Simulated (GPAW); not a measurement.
# InAs (P6_3mc) in GPAW: further runs

One crystal, InAs, is run at these levels: BLYP+D4, PBE; tasks: relaxation of cell and atoms, single point.

Program: GPAW 26.7.0. These are calculated values, not measurements. Logs are shortened: lines on timing, memory, paths and dates and some standing lists are left out, and cuts for length are marked. The log counts tension as positive stress, the text compression.

### Step 1. Starting point

The structure is hexagonal, space group P6_3mc (No. 186). Conventional cell: a = 4.311 Å, b = 4.311 Å, c = 7.089 Å, α = 90.00°, β = 90.00°, γ = 120.00°. Around In (site symmetry 3m) lie 4 As at 2.64 to 2.65 Å. As (site symmetry 3m) has 4 In at 2.64 to 2.65 Å as nearest neighbours.

Measurements of this composition are mostly on another form, of space group No. 216.

### Step 2. Relaxation of cell and atoms, BLYP+D4

Input file run.py:

```python
from ase import Atoms
from ase.calculators.mixing import SumCalculator
from ase.filters import FrechetCellFilter
from ase.io import write
from ase.optimize import BFGS
from dftd4.ase import DFTD4
from gpaw import GPAW, PW, setup_paths

setup_paths.insert(0, '.')

atoms = Atoms(['In', 'In', 'As', 'As'],
              cell=[[4.3113997005, 0.0, 0.0],
                    [-2.1556998503, 3.7337816665, 0.0],
                    [0.0, 0.0, 7.08878558]],
              scaled_positions=[[0.3333333333, 0.6666666667, 0.00058814],
                                [0.6666666667, 0.3333333333, 0.50058814],
                                [0.3333333333, 0.6666666667, 0.37491186],
                                [0.6666666667, 0.3333333333, 0.87491186]],
              pbc=True)

calc = GPAW(mode=PW(600),
            xc='BLYP',
            kpts={'size': (5, 5, 3), 'gamma': True},
            occupations={'name': 'fermi-dirac', 'width': 0.05},
            nbands=31,
            convergence={'density': 1e-05, 'energy': 1e-05},
            maxiter=150,
            txt='gpaw.txt')
atoms.calc = SumCalculator([calc, DFTD4(method='blyp')])
opt = BFGS(FrechetCellFilter(atoms), trajectory='relax.traj', logfile='-')
done = opt.run(fmax=0.02, steps=100)
calc.write('gs.gpw')
write('result.traj', atoms)
print('Converged:', done)
print('Cell:', atoms.cell.cellpar().round(4))
print('Volume:', round(atoms.get_volume(), 4))
print(atoms.get_scaled_positions().round(5))
```

Potentials or basis: PAW data sets generated in the run's folder for this functional, pw.

On the command line:

```bash
$ gpaw-setup -f BLYP As In
$ OMP_NUM_THREADS=1 python run.py
```

gpaw.txt:

```text
__  _  _
 | _ |_)|_||  |
 |__||  | ||/\| - 26.7.0

Input parameters:
  mode=PW(ecut=600.0),
  convergence={'density': 1e-05, 'energy': 1e-05},
  kpts=MonkhorstPack(size=(5, 5, 3), gamma=True),
  maxiter=150,
  nbands=31,
  occupations=Occupations(name='fermi-dirac', width=0.05),
  xc=XC(name='BLYP')

Diagonalizing LCAO Hamiltonian
Converting LCAO to pw mode

            As

        As  In

        In

Atoms  # Å, Bohr magnetons
|   | symbol |         x |        y |        z |    initial magnetic moments |
|---|--------|-----------|----------|----------|-----------------------------|
| 0 |     In | -0.000000 | 2.489188 | 0.004169 | ( 0.0000,  0.0000,  0.0000) |
| 1 |     In |  2.155700 | 1.244594 | 3.548562 | ( 0.0000,  0.0000,  0.0000) |
| 2 |     As | -0.000000 | 2.489188 | 2.657670 | ( 0.0000,  0.0000,  0.0000) |
| 3 |     As |  2.155700 | 1.244594 | 6.202063 | ( 0.0000,  0.0000,  0.0000) |

Unit cell  # Å
| periodic |         x |        y |        z |  lengths |     angles |
|----------|-----------|----------|----------|----------|------------|
|      yes |  4.311400 | 0.000000 | 0.000000 | 4.311400 |  90.000000 |
|      yes | -2.155700 | 3.733782 | 0.000000 | 4.311400 |  90.000000 |
|      yes |  0.000000 | 0.000000 | 7.088786 | 7.088786 | 120.000000 |

Number of symmetries: 6
Symmetry operations  # r_c * U_cc + t_c -> r_c
|   | kind |            matrix            |
|---|------|------------------------------|
| 0 |  σ   |  1, 1, 0,  0,-1, 0,  0, 0, 1 |
| 1 |  E   |  1, 0, 0,  0, 1, 0,  0, 0, 1 |
| 2 |  C3  |  0, 1, 0, -1,-1, 0,  0, 0, 1 |
| 3 |  σ   |  0,-1, 0, -1, 0, 0,  0, 0, 1 |
| 4 |  σ   | -1, 0, 0,  1, 1, 0,  0, 0, 1 |
| 5 |  C3  | -1,-1, 0,  1, 0, 0,  0, 0, 1 |

BZ-sampling:
  Number of BZ points: 75
  Number of IBZ points: 12
[... 434 lines left out ...]
        In

Atoms  # Å, Bohr magnetons
|   | symbol |         x |        y |        z |    initial magnetic moments |
|---|--------|-----------|----------|----------|-----------------------------|
| 0 |     In | -0.000000 | 2.502222 | 0.008943 | ( 0.0000,  0.0000,  0.0000) |
| 1 |     In |  2.166988 | 1.251111 | 3.573391 | ( 0.0000,  0.0000,  0.0000) |
| 2 |     As | -0.000000 | 2.502222 | 2.667826 | ( 0.0000,  0.0000,  0.0000) |
| 3 |     As |  2.166988 | 1.251111 | 6.232020 | ( 0.0000,  0.0000,  0.0000) |

Unit cell  # Å
| periodic |         x |         y |         z |  lengths |     angles |
|----------|-----------|-----------|-----------|----------|------------|
|      yes |  4.333976 |  0.000000 |  0.000000 | 4.333976 |  90.000000 |
|      yes | -2.166988 |  3.753333 | -0.000000 | 4.333976 |  90.000000 |
|      yes |  0.000000 | -0.000000 |  7.128616 | 7.128616 | 120.000000 |

Number of symmetries: 6
Symmetry operations  # r_c * U_cc + t_c -> r_c
|   | kind |            matrix            |
|---|------|------------------------------|
| 0 |  σ   |  1, 1, 0,  0,-1, 0,  0, 0, 1 |
| 1 |  E   |  1, 0, 0,  0, 1, 0,  0, 0, 1 |
| 2 |  C3  |  0, 1, 0, -1,-1, 0,  0, 0, 1 |
| 3 |  σ   |  0,-1, 0, -1, 0, 0,  0, 0, 1 |
| 4 |  σ   | -1, 0, 0,  1, 1, 0,  0, 0, 1 |
| 5 |  C3  | -1,-1, 0,  1, 0, 0,  0, 0, 1 |

BZ-sampling:
  Number of BZ points: 75
  Number of IBZ points: 12
[... 410 lines left out ...]
No gap
No difference between direct/indirect transitions

Stress tensor  # eV/Ang^3
|         x |         y |         z |
|-----------|-----------|-----------|
| -0.023559 |  0.000000 | -0.000000 |
|  0.000000 | -0.023559 |  0.000000 |
| -0.000000 |  0.000000 | -0.024726 |

Forces  # eV/Ang
|        x |       y |        z |
|----------|---------|----------|
| -0.00000 | 0.00000 | -0.03080 |  # In   0
|  0.00000 | 0.00000 | -0.03240 |  # In   1
| -0.00000 | 0.00000 |  0.03105 |  # As   2
|  0.00000 | 0.00000 |  0.03232 |  # As   3

Interpolating wave functions to new cell

            As

        As  In

        In

Atoms  # Å, Bohr magnetons
|   | symbol |        x |        y |        z |    initial magnetic moments |
|---|--------|----------|----------|----------|-----------------------------|
| 0 |     In | 0.000000 | 2.502913 | 0.007652 | ( 0.0000,  0.0000,  0.0000) |
| 1 |     In | 2.167586 | 1.251456 | 3.576191 | ( 0.0000,  0.0000,  0.0000) |
| 2 |     As | 0.000000 | 2.502913 | 2.672277 | ( 0.0000,  0.0000,  0.0000) |
| 3 |     As | 2.167586 | 1.251456 | 6.240771 | ( 0.0000,  0.0000,  0.0000) |

Unit cell  # Å
| periodic |         x |        y |         z |  lengths |     angles |
|----------|-----------|----------|-----------|----------|------------|
|      yes |  4.335172 | 0.000000 | -0.000000 | 4.335172 |  90.000000 |
|      yes | -2.167586 | 3.754369 |  0.000000 | 4.335172 |  90.000000 |
|      yes | -0.000000 | 0.000000 |  7.137033 | 7.137033 | 120.000000 |

Number of symmetries: 6
Symmetry operations  # r_c * U_cc + t_c -> r_c
|   | kind |            matrix            |
|---|------|------------------------------|
| 0 |  σ   |  1, 1, 0,  0,-1, 0,  0, 0, 1 |
| 1 |  E   |  1, 0, 0,  0, 1, 0,  0, 0, 1 |
| 2 |  C3  |  0, 1, 0, -1,-1, 0,  0, 0, 1 |
| 3 |  σ   |  0,-1, 0, -1, 0, 0,  0, 0, 1 |
| 4 |  σ   | -1, 0, 0,  1, 1, 0,  0, 0, 1 |
| 5 |  C3  | -1,-1, 0,  1, 0, 0,  0, 0, 1 |
[... 185 lines left out ...]
Stress tensor  # eV/Ang^3
|         x |         y |         z |
|-----------|-----------|-----------|
| -0.023530 |  0.000000 | -0.000000 |
|  0.000000 | -0.023530 |  0.000000 |
| -0.000000 |  0.000000 | -0.023704 |

Forces  # eV/Ang
|        x |        y |        z |
|----------|----------|----------|
| -0.00000 |  0.00000 | -0.00998 |  # In   0
|  0.00000 |  0.00000 | -0.01029 |  # In   1
| -0.00000 | -0.00000 |  0.01006 |  # As   2
|  0.00000 | -0.00000 |  0.01039 |  # As   3

# Writing to gs.gpw (mode='')
```

Run time: 1.9 min. Hardware: 1 thread of Arm Neoverse V1, shared host; peak memory 0.25 GiB.

Results:

```
Free energy                            : -15.6783 eV
Relaxed volume                         : 29.04 Å³/atom
Relaxed cell                           : a = 4.335 Å, b = 4.335 Å, c = 7.137 Å, α = 90.00°, β = 90.00°, γ = 120.00°
Space group after relaxing (to 0.05 Å) : P6_3mc (No. 186)
Energy gained by relaxing              : 1.6 meV/atom
Ionic steps                            : 5
Pressure after relaxing                : 0.0 GPa
Band gap on the k mesh                 : none (metal or under the smearing width)
Dispersion energy per atom             : -0.611 eV
```

The path:
| step | energy change (eV) | largest force (eV/Å) | pressure (GPa) | volume (Å³) |
| --- | --- | --- | --- | --- |
| 1 | 0.0000 | 0.0415 | 0.92 | 114.11 |
| 2 | -0.0012 | 0.0329 | 0.82 | 114.31 |
| 3 | -0.0061 | 0.0300 | 0.07 | 115.96 |
| 4 | -0.0062 | 0.0236 | 0.03 | 116.04 |
| 5 | -0.0064 | 0.0017 | -0.02 | 116.16 |

Final structure:
```
CELL_PARAMETERS angstrom
4.33517 0.00000 0.00000
-2.16759 3.75437 0.00000
0.00000 0.00000 7.13703
ATOMIC_POSITIONS crystal
In 0.33333 0.66667 0.00107
In 0.66667 0.33333 0.50108
As 0.33333 0.66667 0.37442
As 0.66667 0.33333 0.87442
```

Levels at points of the mesh, in eV from the Fermi level:
```
           k point  band 14  band 15  band 16  band 17  band 18  band 19  band 20  band 21  band 22  band 23
(0.00, 0.00, 0.00)    -0.99    -0.99    -0.60    -0.13    -0.01    -0.01     0.62     3.71     3.71     3.99
```


### Step 3. Single point, PBE

Input file run.py:

```python
from ase.dft.bandgap import bandgap
from ase.io import read, write
from ase.units import GPa
from gpaw import GPAW, PW

atoms = read('InAs.cif')

calc = GPAW(mode=PW(500),
            xc='PBE',
            kpts={'size': (5, 5, 3), 'gamma': True},
            occupations={'name': 'fermi-dirac', 'width': 0.05},
            nbands=31,
            convergence={'density': 1e-05, 'energy': 1e-05},
            maxiter=80,
            txt='gpaw.txt')
atoms.calc = calc
energy = atoms.get_potential_energy()
forces = atoms.get_forces()
stress = atoms.get_stress()
calc.write('gs.gpw')
write('result.traj', atoms)
print(f'Energy: {energy:.6f} eV')
print('Forces (eV/A):')
print(forces.round(4))
print('Stress (GPa):', (stress / GPa).round(3))
print('Fermi level:', round(calc.get_fermi_level(), 4), 'eV')
print(f'Gap: {bandgap(calc)[0]:.4f} eV, direct: {bandgap(calc, direct=True)[0]:.4f} eV')
```

Input file InAs.cif:

```cif
data_InAs
_cell_length_a 4.31139970
_cell_length_b 4.31139970
_cell_length_c 7.08878558
_cell_angle_alpha 90.00000000
_cell_angle_beta 90.00000000
_cell_angle_gamma 120.00000000
_space_group_name_H-M_alt 'P1'
_space_group_name_Hall 'P 1'
_space_group_IT_number 1
loop_
_space_group_symop_operation_xyz
'x,y,z'
loop_
_atom_site_label
_atom_site_type_symbol
_atom_site_symmetry_multiplicity
_atom_site_Wyckoff_symbol
_atom_site_fract_x
_atom_site_fract_y
_atom_site_fract_z
_atom_site_occupancy
In1 In 1 a 0.3333333333 0.6666666667 0.0005881400 1
In2 In 1 a 0.6666666667 0.3333333333 0.5005881400 1
As1 As 1 a 0.3333333333 0.6666666667 0.3749118600 1
As2 As 1 a 0.6666666667 0.3333333333 0.8749118600 1
```

Potentials or basis: GPAW PAW data sets (gpaw-data 1.2.1), pw.

On the command line:

```bash
$ OMP_NUM_THREADS=1 python run.py
```

gpaw.txt:

```text
__  _  _
 | _ |_)|_||  |
 |__||  | ||/\| - 26.7.0

Input parameters:
  mode=PW(ecut=500.0),
  convergence={'density': 1e-05, 'energy': 1e-05},
  kpts=MonkhorstPack(size=(5, 5, 3), gamma=True),
  maxiter=80,
  nbands=31,
  occupations=Occupations(name='fermi-dirac', width=0.05),
  xc=XC(name='PBE')

Diagonalizing LCAO Hamiltonian
Converting LCAO to pw mode

            As

        As  In

        In

Atoms  # Å, Bohr magnetons
|   | symbol |         x |        y |        z |    initial magnetic moments |
|---|--------|-----------|----------|----------|-----------------------------|
| 0 |     In | -0.000000 | 2.489188 | 0.004169 | ( 0.0000,  0.0000,  0.0000) |
| 1 |     In |  2.155700 | 1.244594 | 3.548562 | ( 0.0000,  0.0000,  0.0000) |
| 2 |     As | -0.000000 | 2.489188 | 2.657670 | ( 0.0000,  0.0000,  0.0000) |
| 3 |     As |  2.155700 | 1.244594 | 6.202063 | ( 0.0000,  0.0000,  0.0000) |

Unit cell  # Å
| periodic |         x |        y |        z |  lengths |     angles |
|----------|-----------|----------|----------|----------|------------|
|      yes |  4.311400 | 0.000000 | 0.000000 | 4.311400 |  90.000000 |
|      yes | -2.155700 | 3.733782 | 0.000000 | 4.311400 |  90.000000 |
|      yes |  0.000000 | 0.000000 | 7.088786 | 7.088786 | 120.000000 |

Number of symmetries: 6
Symmetry operations  # r_c * U_cc + t_c -> r_c
|   | kind |            matrix            |
|---|------|------------------------------|
| 0 |  σ   |  1, 1, 0,  0,-1, 0,  0, 0, 1 |
| 1 |  E   |  1, 0, 0,  0, 1, 0,  0, 0, 1 |
| 2 |  C3  |  0, 1, 0, -1,-1, 0,  0, 0, 1 |
[... 127 lines left out ...]
- Maximum integral of absolute [eigenst]ate change: 4e-08 eV^2 / valence electron
maximum number of iterations: 80

SCF iterations
|iter     | |      energy | eigst |  dens |
|---------|-|-------------|-------|-------|
|iter:   1| |  -16.200110 | -0.44 |       |
|iter:   2| |  -16.110408 | -2.36 | -1.17 |
|iter:   3| |  -15.770450 | -1.88 | -1.21 |
|iter:   4| |  -15.772066 | -3.29 | -1.79 |
|iter:   5| |  -15.772249 | -4.04 | -2.32 |
|iter:   6| |  -15.772325c| -5.39 | -3.08 |
|iter:   7| |  -15.772335c| -6.24 | -3.53 |
|iter:   8| |  -15.772333c| -6.89 | -3.91 |
|iter:   9| |  -15.772333c| -7.45c| -4.80 |
|iter:  10| |  -15.772333c| -8.16c| -5.35c|

Converged in 10 steps
Energy contributions relative to reference atoms: (reference = -442956.786521)

Energy contributions:
  Kinetic:          47.983744
  Coulomb:         -44.526175
  Zero:              0.322464
  External:          0.000000
  Xc:              -19.551171
  Entropy:          -0.002390
  Spinorbit:         0.000000
  ----------------------------
  Free energy:     -15.773527
  Extrapolated:    -15.772333

dipole moment: (0.000002, -0.000013, -20.121777)  # |e|*Ang

Fermi level: 4.592
Eigenvalues  # (at kpt = [0.000, 0.000, 0.000])
| band index |      eig [eV] | occ [0-2] |
|------------|---------------|-----------|
|          0 |        -9.828 |     2.000 |
|        ... |               |           |
|         11 |        -5.754 |     2.000 |
|         12 |        -1.086 |     2.000 |
|         13 |         3.567 |     2.000 |
|         14 |         3.567 |     2.000 |
|         15 |         4.239 |     1.998 |
|         16 |         4.485 |     1.790 |
[... 8 lines left out ...]
|         25 |        11.751 |     0.000 |
|         26 |        12.123 |     0.000 |
|        ... |               |           |
|         30 |        13.980 |     0.000 |

No gap
No difference between direct/indirect transitions

Forces  # eV/Ang
|        x |        y |        z |
|----------|----------|----------|
|  0.00000 |  0.00000 |  0.02275 |  # In   0
| -0.00000 |  0.00000 |  0.02274 |  # In   1
|  0.00000 | -0.00000 | -0.02258 |  # As   2
| -0.00000 |  0.00000 | -0.02269 |  # As   3

Stress tensor  # eV/Ang^3
|         x |         y |         z |
|-----------|-----------|-----------|
| -0.009585 |  0.000000 |  0.000000 |
|  0.000000 | -0.009585 |  0.000000 |
|  0.000000 |  0.000000 | -0.008443 |

# Writing to gs.gpw (mode='')
```

stdout:

```text
Energy: -15.772333 eV
Forces (eV/A):
[[ 0.      0.      0.0227]
 [-0.      0.      0.0227]
 [ 0.     -0.     -0.0226]
 [-0.      0.     -0.0227]]
Stress (GPa): [-1.536 -1.536 -1.353  0.     0.     0.   ]
Fermi level: 4.5925 eV
Gap: 0.0000 eV, direct: 0.0000 eV
```

Run time: 24 s. Hardware: 1 thread of Arm Neoverse V1, shared host; peak memory 0.19 GiB.

Results:

| Property | Result |
| --- | --- |
| Free energy | -15.7735 eV |
| Pressure | 1.5 GPa |
| Largest force | 0.023 eV/Å |
| Band gap on the k mesh | none (metal or under the smearing width) |

Forces in eV/Å, atoms in the order of the input:
```
In   0.000  0.000  0.023
In   0.000  0.000  0.023
As   0.000  0.000 -0.023
As   0.000  0.000 -0.023
```

Caveat: the cutoff is short for stress and forces, so pressures can be off by a GPa or more; this crystal is a semiconductor, whose small gap the functional closes, so the metal is an error of the method.
